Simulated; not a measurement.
**The series with 5 electrons, B to Md⁹⁶⁺**

An exercise on one series of results from a longer session: the logs are not shown, and one member is left open.

Program: a radial shooting solver on a logarithmic mesh, Libxc functionals. Level of theory: scalar-relativistic Kohn-Sham, r2SCAN, spin-polarised, spherical densities, finite nucleus; open shells are filled with parallel spins first. These are calculated values, not measurements, unless marked.

## Starting point

| Item | Value |
| --- | --- |
| electrons | 5 |
| ions | B, Al⁸⁺, Sc¹⁶⁺, Cu²⁴⁺, Rb³²⁺, Rh⁴⁰⁺, I⁴⁸⁺, Pm⁵⁶⁺, Tm⁶⁴⁺, Ir⁷²⁺, At⁸⁰⁺, Np⁸⁸⁺, Md⁹⁶⁺ |
| configuration | [He] 2s2 2p1 |

The outer shells:

[He] 2s2 2p1
```
[He] core
2s [↑↓]
2p [↑ ][  ][  ]
```

The first run:

Input:

```text
Z 5
configuration [He] 2s2 2p1
relativity scalar-relativistic
functional r2scan,r2scan
spin polarised
nucleus finite rms 2.406 fm
c 137.035999084
```

Steps of the session up to this table: B; Al⁸⁺; Sc¹⁶⁺; Cu²⁴⁺; Rb³²⁺; Rh⁴⁰⁺; I⁴⁸⁺; Pm⁵⁶⁺; Tm⁶⁴⁺; Ir⁷²⁺; At⁸⁰⁺; Np⁸⁸⁺; Md⁹⁶⁺.

One of the session's tables, all rows but one given; the rest of the session is left out.

```
  ion  E (hartree)  ε(1s down) (eV)  ε(2p up) (eV)  ε(2p down, empty) (eV)  <r>(2p up) (bohr)
    B    -24.62923          -183.50         -4.029                  -2.579              2.242
 Al⁸⁺   -204.24204          -1820.7        -308.01                 -299.54             0.4737
Sc¹⁶⁺   -562.26993          -5223.5        -1051.1                 -1035.5             0.2680
Cu²⁴⁺  -1102.55074         -10427.0        -2236.4                 -2213.7             0.1865
Rb³²⁺  -1831.10652         -17489.3        -3871.0                 -3841.1             0.1426
Rh⁴⁰⁺  -2756.44421           -26493        -5964.5                 -5927.5             0.1150
 I⁴⁸⁺            ?                ?              ?                       ?                  ?
Pm⁵⁶⁺   -5247.2450           -50810       -11581.4                -11530.0            0.08219
Tm⁶⁴⁺   -6848.1167           -66471       -15138.6                -15079.9            0.07154
Ir⁷²⁺   -8719.5179           -84795       -19222.8                -19156.7            0.06309
At⁸⁰⁺  -10897.5841          -106138         -23859                  -23786            0.05621
Np⁸⁸⁺  -13431.6087          -130984         -29077                  -28996            0.05047
Md⁹⁶⁺  -16391.7309          -160022         -34911                  -34822            0.04560
```

Q: Estimate the row for I⁴⁸⁺ from the others.

**Answer.** E (hartree): -3890.06745; ε(1s down) (eV): -37550; ε(2p up) (eV): -8529.5; ε(2p down, empty) (eV): -8485.3; <r>(2p up) (bohr): 0.09608. In the column «E (hartree)» it lies between Pm⁵⁶⁺ (-5247.2450) and Rh⁴⁰⁺ (-2756.44421).

**Reading.** Between B and Md⁹⁶⁺, 2p up binds 8665 times more strongly and its mean radius falls by a factor 49.2. The order of these tabulated levels, which need not hold every outer shell, does not change along the series. The configuration is held, so it need not be the ground state of every ion.

Cost: 13 timed runs behind this took 0.07 to 0.12 s of wall time each (median 0.08 s), on one thread (processor not recorded).
